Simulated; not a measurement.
# InP: a frozen normal mode

Aim: for InP, trace the energy along mode 7.

Method: DFT PBE, scalar-relativistic, plane waves, PAW.

1 further run of the same task is left out (set aside as unsound or not needed).

## 1. The starting structure

The structure is hexagonal, space group P6_3mc (No. 186). Conventional cell: a = 4.168 Å, b = 4.168 Å, c = 6.840 Å, α = 90.00°, β = 90.00°, γ = 120.00°. In (site symmetry 3m) is surrounded by 4 P at 2.55 to 2.56 Å. Around P (site symmetry 3m) lie 4 In at 2.55 to 2.56 Å.

Structure file:

```
CELL_PARAMETERS angstrom
4.16811 0.00000 0.00000
-2.08406 3.60969 0.00000
0.00000 0.00000 6.83999
ATOMIC_POSITIONS crystal
In 0.66667 0.33333 0.50020
In 0.33333 0.66667 0.00020
P 0.66667 0.33333 0.87480
P 0.33333 0.66667 0.37480
```

It goes back to an entry of the Materials Project, which need not be the stable form.

The cell is taken as given, not relaxed at this level.

## 2. Zero of energy

Reference values: F = -12707.9672 eV; pressure 1.75 GPa; largest force 0.002 eV/Å; gap on the mesh 0.66 eV. It was computed beforehand with the settings of the runs below.

## 3. Next: a frozen normal mode

Mode 7 of the phonon run on this cell, counted from the lowest, is frozen in: each atom moves by x times its row below, so x is the largest displacement.

```
atom     ux     uy      uz
 In1  0.000  0.000  -0.270
 In2  0.000  0.000  -0.270
  P3  0.000  0.000   1.000
  P4  0.000  0.000   1.000
```

## 4. At x = -0.300 Å

input.yaml

```yaml
crystal:
  lattice:
    - [4.1681106533, 0.0, 0.0]
    - [-2.0840553266, 3.6096897115, 0.0]
    - [0.0, 0.0, 6.83999007]
  atoms:
    - { symbol: In, position: [0.6666666667, 0.3333333333, 0.5120280212] }
    - { symbol: In, position: [0.3333333333, 0.6666666667, 0.0120280212] }
    - { symbol: P, position: [0.6666666667, 0.3333333333, 0.8309450372] }
    - { symbol: P, position: [0.3333333333, 0.6666666667, 0.3309450372] }
basis:
  ecutwfc: 420
kpoints:
  mp_grid: { grid: [6, 6, 4] }
hamiltonian:
  xc: pbe
scf:
  occupations: { method: gaussian, width: 0.05 }
output:
  forces: true
  stress: true
  eigenvalues: true
```

Command:

```
> dft run input.yaml --threads 2 --pin off --max-ram 5120MiB --backend cpu --events-out ev --progress --plain --runs-dir out
```

What it wrote (excerpt; [...] marks lines left out):

```text
Warning: RAYON_NUM_THREADS=2 ignored (pool sized by the plan → 2); use --threads N
[...]
Pseudopotentials: kind: paw
Pseudopotential: In, paw, valence charge 13, recommended cutoff 420 eV (normal), In.paw
Pseudopotential: P, paw, valence charge 5, recommended cutoff 420 eV (normal), P.paw
Functional definition: PBE
[...]
Crystal: 4 atoms, lattice volume = 102.912 Å³
Basis set: ecut = 420 eV, 1985 PW (Γ), exchange–correlation on 60×60×96 points (8 copies of the dense FFT grid, shifted against one another)
Bands: 22, of which v1, the nominal top of the filled ones, is band 18 counted from 1 (17 counted from 0)
Symmetry: 12 space group operations
Space group: P63mc (ITA 186), of the structure as read, at distance tolerance 4.7e-5 Å
k-points: 21 of 144 (time reversal used)
[...]
SCF iter   1: F=—  HF=-12706.233142 eV  |F-HF|=—  |Δ(HF+E_count)|=         —  Δρ=1.36e-3  dr2=2.77e-3  ethr=1.77e-3  ⟨swp⟩=7.8  Hψ=2519  notcnv=0
[...]
SCF iter   6: F=-12706.233246 eV  HF=-12706.233246 eV  |F-HF|=1.47e-8  |Δ(HF+E_count)|=   4.97e-7  Δρ=4.11e-6  dr2=2.13e-8  ethr=2.78e-10  ⟨swp⟩=7.2  Hψ=2249  notcnv=0
[...]
SCF converged after 6 iterations
Free energy (F): -12706.233246 eV
[...]
E sigma→0 (E₀):  -12706.233246 eV
Entropy (-TS):   -0.000000 eV (-0.000 meV/atom)
Fermi energy:    7.235801 eV
[...]
--- Forces (eV/Å), atoms counted from 1 ---
  atom   1  In    -0.00000000     0.00000000    -5.59584976
  atom   2  In     0.00000000    -0.00000000    -5.59584976
  atom   3  P      0.00000000     0.00000000     5.59585519
  atom   4  P     -0.00000000    -0.00000000     5.59585519
[...]
--- Stress (GPa, compression-positive) ---
       -2.743775      -0.000000       0.000000
        0.000000      -2.743775       0.000000
        0.000000      -0.000000      26.588706
  P = ⅓ Tr σ = 7.0337 GPa (70.337 kbar)
--- Band table (eV; the first three rows and the last of 21) ---
  k-point 0: bands = ["-8.1022", "-8.0978", "-7.6591", "-7.6591", "-7.5927", "-7.5927", "-7.5488", "-7.5488", "-7.5486", "-7.5486", "-4.5833", "-2.7384", "0.0971", "5.7397", "5.7397", "5.7784", "7.0690", "7.0690", "7.3975", "8.7336", "10.6334", "10.6334"]
[...]
```

Run time: 1.6 s. Hardware: 2 threads of Intel Xeon Platinum 8488C (Sapphire Rapids), shared host; peak memory 0.4 GiB.

## 5. The same system, input altered

Edit input.yaml of step 4 so:

```diff
@@ -18,5 +18,9 @@
   occupations: { method: gaussian, width: 0.05 }
+  max_iter: 75
 output:
   forces: true
+  eigenvalues: true
   stress: true
-  eigenvalues: true
+magnetization:
+  spin_polarized: true
+  initial_magnetization: 15
```

Command:

```
> dft run input.yaml --threads 2 --pin off --max-ram 5120MiB --backend cpu --events-out ev --progress --plain --runs-dir out
```

What it wrote (excerpt; [...] marks lines left out):

```text
Warning: RAYON_NUM_THREADS=2 ignored (pool sized by the plan → 2); use --threads N
[...]
[... 4 set-up lines as earlier in the session ...]
[...]
Crystal: 4 atoms, lattice volume = 102.912 Å³
Basis set: ecut = 420 eV, 1985 PW (Γ), exchange–correlation on 60×60×96 points (8 copies of the dense FFT grid, shifted against one another)
Bands: 31, of which v1, the nominal top of the filled ones, is band 18 counted from 1 (17 counted from 0)
[... 2 set-up lines as earlier in the session ...]
Magnetic group: BNS 186.203 (UNI 1433), of the structure as read, at distance tolerance 4.7e-5 Å
k-points: 21 of 144 (time reversal used)
[...]
Starting moments: Σ|m| = 15 μB on 4 of 4 sites
[...]
WARN: the starting moments were not kept: the SCF closed with an absolute magnetisation of 1.9e-6 μB, where they sum to 15 μB in size (4 sites). That is at most 0.1 of that sum. Measured as dr2_m measures the in/out step, that magnetisation stands 1.5e-13 eV from none, at or under the [...]
SCF converged after 17 iterations
Magnetization: -0.0000 μB (18.0000 up, 18.0000 down)
Absolute magnetization: 0.0000 μB (∫|ρ↑−ρ↓|, with the PAW one-centre terms)
Spin contamination: 0.0000 ħ² per cell (⟨S²⟩ above its minimum at these occupations)
Per-site moments (μB) at R_I (Å): [(1.4938097553800993e-8, 0.8998230543200377), (1.4938097685259748e-8, 0.899823054320038), (-2.095206987420199e-7, 0.8998230543200377), (-2.0952069877641753e-7, 0.899823054320038)]
Free energy (F): -12706.233246 eV
[...]
E sigma→0 (E₀):  -12706.233246 eV
Entropy (-TS):   -0.000000 eV (-0.000 meV/atom)
Fermi energy:    7.235788 eV
[...]
--- Forces (eV/Å), atoms counted from 1 ---
  atom   1  In     0.00000000     0.00000000    -5.59585820
  atom   2  In    -0.00000000    -0.00000000    -5.59585820
  atom   3  P      0.00000000     0.00000000     5.59585760
  atom   4  P     -0.00000000    -0.00000000     5.59585760
[...]
--- Stress (GPa, compression-positive) ---
       -2.743674      -0.000000       0.000000
       -0.000000      -2.743674      -0.000000
        0.000000       0.000000      26.588898
  P = ⅓ Tr σ = 7.0339 GPa (70.339 kbar)
--- Band table (eV; the first three rows and the last of 42) ---
[...]
```

It took 7.9 s on 2 threads of Intel Xeon Platinum 8488C (Sapphire Rapids), shared host; peak memory 0.44 GiB.

## 6. A look at that input

This run ends as converged, with warnings (seeded moment not kept). Its log warns: «the starting moments were not kept: the SCF closed with an absolute magnetisation of 1.9e-6 μB, where they sum to 15 μB in size (4 sites) ...»

In the input, magnetization.spin_polarized is true; magnetization.initial_magnetization is 15. What could go wrong: unrealistic starting moment. The run ends with a total moment of 0.00 μB. No harm here: the energy lies within 1 meV an atom of the sound run's.

To undo it: delete magnetization.spin_polarized and magnetization.initial_magnetization (the default then holds).

```
    run     ending  energy change  pressure (GPa)  gap (eV)  force (eV/Å)  cycles   time
 step 4  converged              0             7.0      0.33          5.60       6  1.6 s
altered  converged   0.0 meV/atom             7.0      0.33          5.60      17  7.9 s
```

With the changed spin polarisation the energy stays within 0.5 meV/atom: no moment survives, so both runs end on the same non-magnetic state.

## 7. At x = 0.225 Å

input.yaml

```yaml
crystal:
  lattice:
    - [4.1681106533, 0.0, 0.0]
    - [-2.0840553266, 3.6096897115, 0.0]
    - [0.0, 0.0, 6.83999007]
  atoms:
    - { symbol: In, position: [0.6666666667, 0.3333333333, 0.4913224216] }
    - { symbol: In, position: [0.3333333333, 0.6666666667, -0.0086775784] }
    - { symbol: P, position: [0.6666666667, 0.3333333333, 0.9076995346] }
    - { symbol: P, position: [0.3333333333, 0.6666666667, 0.4076995346] }
basis:
  ecutwfc: 420
kpoints:
  mp_grid: { grid: [6, 6, 4] }
hamiltonian:
  xc: pbe
scf:
  occupations: { method: gaussian, width: 0.05 }
output:
  forces: true
  stress: true
  eigenvalues: true
  write_density: true
  write_potential: true
  elf: true
  volumetric_format: npy
```

Command:

```
> dft run input.yaml --threads 2 --pin off --max-ram 5120MiB --backend cpu --events-out ev --progress --plain --runs-dir out
```

What it wrote (excerpt; [...] marks lines left out):

```text
Warning: RAYON_NUM_THREADS=2 ignored (pool sized by the plan → 2); use --threads N
[...]
[... 4 set-up lines as earlier in the session ...]
[...]
Crystal: 4 atoms, lattice volume = 102.912 Å³
Basis set: ecut = 420 eV, 1985 PW (Γ), exchange–correlation on 60×60×96 points (8 copies of the dense FFT grid, shifted against one another)
Bands: 22, of which v1, the nominal top of the filled ones, is band 18 counted from 1 (17 counted from 0)
[... 2 set-up lines as earlier in the session ...]
k-points: 21 of 144 (time reversal used)
[...]
SCF iter   1: F=—  HF=-12707.532493 eV  |F-HF|=—  |Δ(HF+E_count)|=         —  Δρ=1.58e-3  dr2=5.06e-3  ethr=1.77e-3  ⟨swp⟩=7.0  Hψ=2578  notcnv=0
[...]
SCF iter   6: F=-12707.528621 eV  HF=-12707.528621 eV  |F-HF|=8.72e-8  |Δ(HF+E_count)|=   1.62e-6  Δρ=5.44e-6  dr2=3.23e-8  ethr=2.78e-10  ⟨swp⟩=13.0  Hψ=3907  notcnv=0
[...]
SCF converged after 6 iterations
Free energy (F): -12707.528621 eV
[...]
E sigma→0 (E₀):  -12707.528621 eV
Fermi energy:    7.207098 eV
[...]
--- Forces (eV/Å), atoms counted from 1 ---
  atom   1  In     0.00000000     0.00000000     1.23998497
  atom   2  In     0.00000000    -0.00000000     1.23998497
  atom   3  P      0.00000000     0.00000000    -1.24001805
  atom   4  P     -0.00000000    -0.00000000    -1.24001805
[...]
--- Stress (GPa, compression-positive) ---
        5.894726      -0.000000      -0.000000
       -0.000000       5.894726       0.000000
        0.000000      -0.000000      -2.162867
  P = ⅓ Tr σ = 3.2089 GPa (32.089 kbar)
--- Band table (eV; the first three rows and the last of 21) ---
[... band rows left out ...]
[...]
```

Wall time 2.1 s (2 threads of Intel Xeon Platinum 8488C (Sapphire Rapids), shared host); peak memory 0.42 GiB.

Density in a lattice plane of the grid's cell (edges 4.17 and 6.84 Å, at 0.333 of the third edge), which holds In and P.

Ten even steps from ' ' (0.02 e/Å³) to '@' (11.46 e/Å³):
```
                            
                            
                            
                            
                            
                            
                            
                  ....      
              ..--++++::    
              ..++@@@@==..  
              ..==####--    
                ..::::..    
                            
                            
                            
                            
                            
                            
                            
                            
```
Columns run along the first of these edges and rows up along the second, over one cell in 14 and 20 even steps from the bottom left corner. Atoms in the plane (fractional): In at (0.67, 0.49), P at (0.67, 0.91).

ELF in the same plane.

Ten even steps from ' ' (0.00) to '@' (0.89):
```
++--::::--**@@%%==    **@@%%
**--::::--##@@##..    ==@@%%
++::..::--**%%%%++::--##%%%%
==......::++##@@@@@@@@@@%%##
::      ..--**%%@@@@@@@@##++
..        ..--==++++++++==::
..        ..::::::::::::::..
::::::::::::::::::::::::::::
--========--::::..    ..::::
==******++--::::        ::::
++######**==::::      ..::::
**##**##**++::::::..::::::--
++********++--::::--::::::--
==++++++==--::....::....::::
::--==----....            ..
....::::..                  
................::::::::....
::::::::::::--++********==--
--::::::::==**%%%%%%%%%%##++
==::::::--++%%@@%%####%%@@##
```
Columns run along the first of these edges and rows up along the second, over one cell in 14 and 20 even steps from the bottom left corner. Atoms in the plane (fractional): In at (0.67, 0.49), P at (0.67, 0.91).

Both are smooth fields of the valence electrons: close to the nuclei they are not physical.

Outside the cores ELF peaks at 0.91 on the P–In line, 1.0 Å from P; 0.88 in the shell around P, 0.8 Å from P.

## 8. Point x = -0.150 Å

input.yaml

```yaml
crystal:
  lattice:
    - [4.1681106533, 0.0, 0.0]
    - [-2.0840553266, 3.6096897115, 0.0]
    - [0.0, 0.0, 6.83999007]
  atoms:
    - { symbol: In, position: [0.6666666667, 0.3333333333, 0.5061121356] }
    - { symbol: In, position: [0.3333333333, 0.6666666667, 0.0061121356] }
    - { symbol: P, position: [0.6666666667, 0.3333333333, 0.8528748936] }
    - { symbol: P, position: [0.3333333333, 0.6666666667, 0.3528748936] }
basis:
  ecutwfc: 420
kpoints:
  mp_grid: { grid: [6, 6, 4] }
hamiltonian:
  xc: pbe
scf:
  occupations: { method: gaussian, width: 0.05 }
output:
  forces: true
  stress: true
  eigenvalues: true
```

Command:

```
> dft run input.yaml --threads 2 --pin off --max-ram 5120MiB --backend cpu --events-out ev --progress --plain --runs-dir out
```

What it wrote (excerpt; [...] marks lines left out):

```text
[...]
SCF converged after 6 iterations
Free energy (F): -12707.621044 eV
[...]
E sigma→0 (E₀):  -12707.621044 eV
Fermi energy:    7.174801 eV
[...]
--- Forces (eV/Å), atoms counted from 1 ---
  atom   1  In    -0.00000000     0.00000000    -2.02074957
  atom   2  In     0.00000000    -0.00000000    -2.02074957
  atom   3  P      0.00000000     0.00000000     2.02076078
  atom   4  P      0.00000000    -0.00000000     2.02076078
[...]
--- Stress (GPa, compression-positive) ---
       -0.853518      -0.000000       0.000000
       -0.000000      -0.853518       0.000000
        0.000000      -0.000000       9.810730
  P = ⅓ Tr σ = 2.7012 GPa (27.012 kbar)
--- Band table (eV; the first three rows and the last of 21) ---
  k-point 0: bands = ["-7.6757", "-7.6039", "-7.4539", "-7.4539", "-7.4202", "-7.4202", "-7.3626", "-7.3626", "-7.3361", "-7.3361", "-4.6311", "-2.8324", "0.5362", "5.7732", "5.7732", "6.2155", "6.9444", "6.9444", "7.4015", "8.3543", "10.6763", "10.6763"]
[...]
```

Run time: 1.6 s. Hardware: 2 threads of Intel Xeon Platinum 8488C (Sapphire Rapids), shared host; peak memory 0.4 GiB.

## 9. At x = 0.075 Å

input.yaml

```yaml
crystal:
  lattice:
    - [4.1681106533, 0.0, 0.0]
    - [-2.0840553266, 3.6096897115, 0.0]
    - [0.0, 0.0, 6.83999007]
  atoms:
    - { symbol: In, position: [0.6666666667, 0.3333333333, 0.4972383072] }
    - { symbol: In, position: [0.3333333333, 0.6666666667, -0.0027616928] }
    - { symbol: P, position: [0.6666666667, 0.3333333333, 0.8857696782] }
    - { symbol: P, position: [0.3333333333, 0.6666666667, 0.3857696782] }
basis:
  ecutwfc: 420
kpoints:
  mp_grid: { grid: [6, 6, 4] }
hamiltonian:
  xc: pbe
scf:
  occupations: { method: gaussian, width: 0.05 }
output:
  forces: true
  stress: true
  eigenvalues: true
```

Command:

```
> dft run input.yaml --threads 2 --pin off --max-ram 5120MiB --backend cpu --events-out ev --progress --plain --runs-dir out
```

What it wrote (excerpt; [...] marks lines left out):

```text
[...]
SCF converged after 6 iterations
Free energy (F): -12707.904841 eV
[...]
E sigma→0 (E₀):  -12707.904841 eV
Fermi energy:    7.143334 eV
[...]
--- Forces (eV/Å), atoms counted from 1 ---
  atom   1  In     0.00000000     0.00000000     0.61507702
  atom   2  In    -0.00000000    -0.00000000     0.61507702
  atom   3  P     -0.00000000     0.00000000    -0.61508590
  atom   4  P      0.00000000    -0.00000000    -0.61508590
[...]
--- Stress (GPa, compression-positive) ---
        3.183774      -0.000000       0.000000
       -0.000000       3.183774      -0.000000
        0.000000       0.000000      -0.364890
  P = ⅓ Tr σ = 2.0009 GPa (20.009 kbar)
--- Band table (eV; the first three rows and the last of 21) ---
  k-point 0: bands = ["-7.5416", "-7.4438", "-7.4438", "-7.4266", "-7.4266", "-7.4243", "-7.3104", "-7.3104", "-7.2786", "-7.2786", "-4.6550", "-3.0774", "1.3915", "5.7469", "5.7469", "6.6721", "6.6721", "6.8323", "7.4544", "7.7714", "10.7325", "10.7325"]
[...]
```

Wall time 1.6 s (2 threads of Intel Xeon Platinum 8488C (Sapphire Rapids), shared host); peak memory 0.4 GiB.

## 10. Point x = 0.300 Å

input.yaml

```yaml
crystal:
  lattice:
    - [4.1681106533, 0.0, 0.0]
    - [-2.0840553266, 3.6096897115, 0.0]
    - [0.0, 0.0, 6.83999007]
  atoms:
    - { symbol: In, position: [0.6666666667, 0.3333333333, 0.4883644788] }
    - { symbol: In, position: [0.3333333333, 0.6666666667, -0.0116355212] }
    - { symbol: P, position: [0.6666666667, 0.3333333333, 0.9186644628] }
    - { symbol: P, position: [0.3333333333, 0.6666666667, 0.4186644628] }
basis:
  ecutwfc: 420
kpoints:
  mp_grid: { grid: [6, 6, 4] }
hamiltonian:
  xc: pbe
scf:
  occupations: { method: gaussian, width: 0.05 }
output:
  forces: true
  stress: true
  eigenvalues: true
  write_density: true
  write_potential: true
  elf: true
  volumetric_format: npy
```

Command:

```
> dft run input.yaml --threads 2 --pin off --max-ram 5120MiB --backend cpu --events-out ev --progress --plain --runs-dir out
```

What it wrote (excerpt; [...] marks lines left out):

```text
Warning: RAYON_NUM_THREADS=2 ignored (pool sized by the plan → 2); use --threads N
[...]
[... 4 set-up lines as earlier in the session ...]
[...]
Crystal: 4 atoms, lattice volume = 102.912 Å³
Basis set: ecut = 420 eV, 1985 PW (Γ), exchange–correlation on 60×60×96 points (8 copies of the dense FFT grid, shifted against one another)
Bands: 22, of which v1, the nominal top of the filled ones, is band 18 counted from 1 (17 counted from 0)
[... 2 set-up lines as earlier in the session ...]
k-points: 21 of 144 (time reversal used)
[...]
SCF iter   1: F=—  HF=-12707.286619 eV  |F-HF|=—  |Δ(HF+E_count)|=         —  Δρ=1.64e-3  dr2=5.16e-3  ethr=1.77e-3  ⟨swp⟩=7.1  Hψ=2510  notcnv=0
[...]
SCF iter   6: F=-12707.283822 eV  HF=-12707.283822 eV  |F-HF|=9.39e-8  |Δ(HF+E_count)|=   1.95e-6  Δρ=5.57e-6  dr2=3.37e-8  ethr=2.78e-10  ⟨swp⟩=13.0  Hψ=3935  notcnv=0
[...]
SCF converged after 6 iterations
Free energy (F): -12707.283822 eV
[...]
E sigma→0 (E₀):  -12707.283822 eV
Entropy (-TS):   -0.000001 eV (-0.000 meV/atom)
Fermi energy:    7.139453 eV
[...]
--- Forces (eV/Å), atoms counted from 1 ---
  atom   1  In     0.00000000     0.00000000     1.30615573
  atom   2  In    -0.00000000    -0.00000000     1.30615573
  atom   3  P     -0.00000000     0.00000000    -1.30619656
  atom   4  P      0.00000000    -0.00000000    -1.30619656
[...]
--- Stress (GPa, compression-positive) ---
        7.060919      -0.000000       0.000000
       -0.000000       7.060919       0.000000
        0.000000       0.000000      -2.348242
  P = ⅓ Tr σ = 3.9245 GPa (39.245 kbar)
--- Band table (eV; the first three rows and the last of 21) ---
[... band rows left out ...]
[...]
```

It took 2 s on 2 threads of Intel Xeon Platinum 8488C (Sapphire Rapids), shared host; peak memory 0.41 GiB.

Density in a lattice plane of the grid's cell (edges 4.17 and 6.84 Å, at 0.333 of the third edge), which holds In and P.

Ten even steps from '0' (0.03 e/Å³) to '9' (11.34 e/Å³):
```
00000000000000
00000000000000
00000000000000
00000000000000
00000000000000
00000000000000
00000000000000
00000000011000
00000001354200
00000001599410
00000001487300
00000000122100
00000000000000
00000000000000
00000000000000
00000000000000
00000000000000
00000000000000
00000000000000
00000000000000
```
Columns run along the first of these edges and rows up along the second, over one cell in 14 and 20 even steps from the bottom left corner. Atoms in the plane (fractional): In at (0.67, 0.49), P at (0.67, 0.92).

ELF in the same plane.

Ten even steps from '0' (0.00) to '9' (0.90):
```
53223698200598
53223687100498
52123688745787
31012479999986
20001257999874
10000124555432
11001122222221
22222222222222
34554322100122
46666322000022
56666422000122
56666522211223
56666422233223
34554321111112
22332110000001
01111000000000
11111112333221
22222346777654
32222478888886
42223689856897
```
Columns run along the first of these edges and rows up along the second, over one cell in 14 and 20 even steps from the bottom left corner. Atoms in the plane (fractional): In at (0.67, 0.49), P at (0.67, 0.92).

Both are smooth fields of the valence electrons: close to the nuclei they are not physical.

Outside the cores ELF peaks at 0.91 on the P–In line, 1.0 Å from P; 0.90 in the shell around P, 0.9 Å from P.

## 11. Point x = -0.225 Å

input.yaml

```yaml
crystal:
  lattice:
    - [4.1681106533, 0.0, 0.0]
    - [-2.0840553266, 3.6096897115, 0.0]
    - [0.0, 0.0, 6.83999007]
  atoms:
    - { symbol: In, position: [0.6666666667, 0.3333333333, 0.5090700784] }
    - { symbol: In, position: [0.3333333333, 0.6666666667, 0.0090700784] }
    - { symbol: P, position: [0.6666666667, 0.3333333333, 0.8419099654] }
    - { symbol: P, position: [0.3333333333, 0.6666666667, 0.3419099654] }
basis:
  ecutwfc: 420
kpoints:
  mp_grid: { grid: [6, 6, 4] }
hamiltonian:
  xc: pbe
scf:
  occupations: { method: gaussian, width: 0.05 }
output:
  forces: true
  stress: true
  eigenvalues: true
```

Command:

```
> dft run input.yaml --threads 2 --pin off --max-ram 5120MiB --backend cpu --events-out ev --progress --plain --runs-dir out
```

What it wrote (excerpt; [...] marks lines left out):

```text
[...]
SCF converged after 6 iterations
Free energy (F): -12707.096268 eV
[...]
E sigma→0 (E₀):  -12707.096268 eV
Fermi energy:    7.210615 eV
[...]
--- Forces (eV/Å), atoms counted from 1 ---
  atom   1  In     0.00000000     0.00000000    -3.56108989
  atom   2  In    -0.00000000    -0.00000000    -3.56108989
  atom   3  P      0.00000000     0.00000000     3.56109469
  atom   4  P     -0.00000000    -0.00000000     3.56109469
[...]
--- Stress (GPa, compression-positive) ---
       -1.913778      -0.000000       0.000000
       -0.000000      -1.913778       0.000000
        0.000000       0.000000      16.778912
  P = ⅓ Tr σ = 4.3171 GPa (43.171 kbar)
--- Band table (eV; the first three rows and the last of 21) ---
  k-point 0: bands = ["-7.8462", "-7.8061", "-7.5296", "-7.5296", "-7.4813", "-7.4813", "-7.4413", "-7.4413", "-7.4261", "-7.4261", "-4.6095", "-2.7724", "0.2918", "5.7626", "5.7626", "5.9855", "7.0169", "7.0169", "7.4000", "8.5469", "10.6518", "10.6518"]
[...]
```

Wall time 2.1 s (2 threads of Intel Xeon Platinum 8488C (Sapphire Rapids), shared host); peak memory 0.4 GiB.

(Continued in part 2 of 2.)
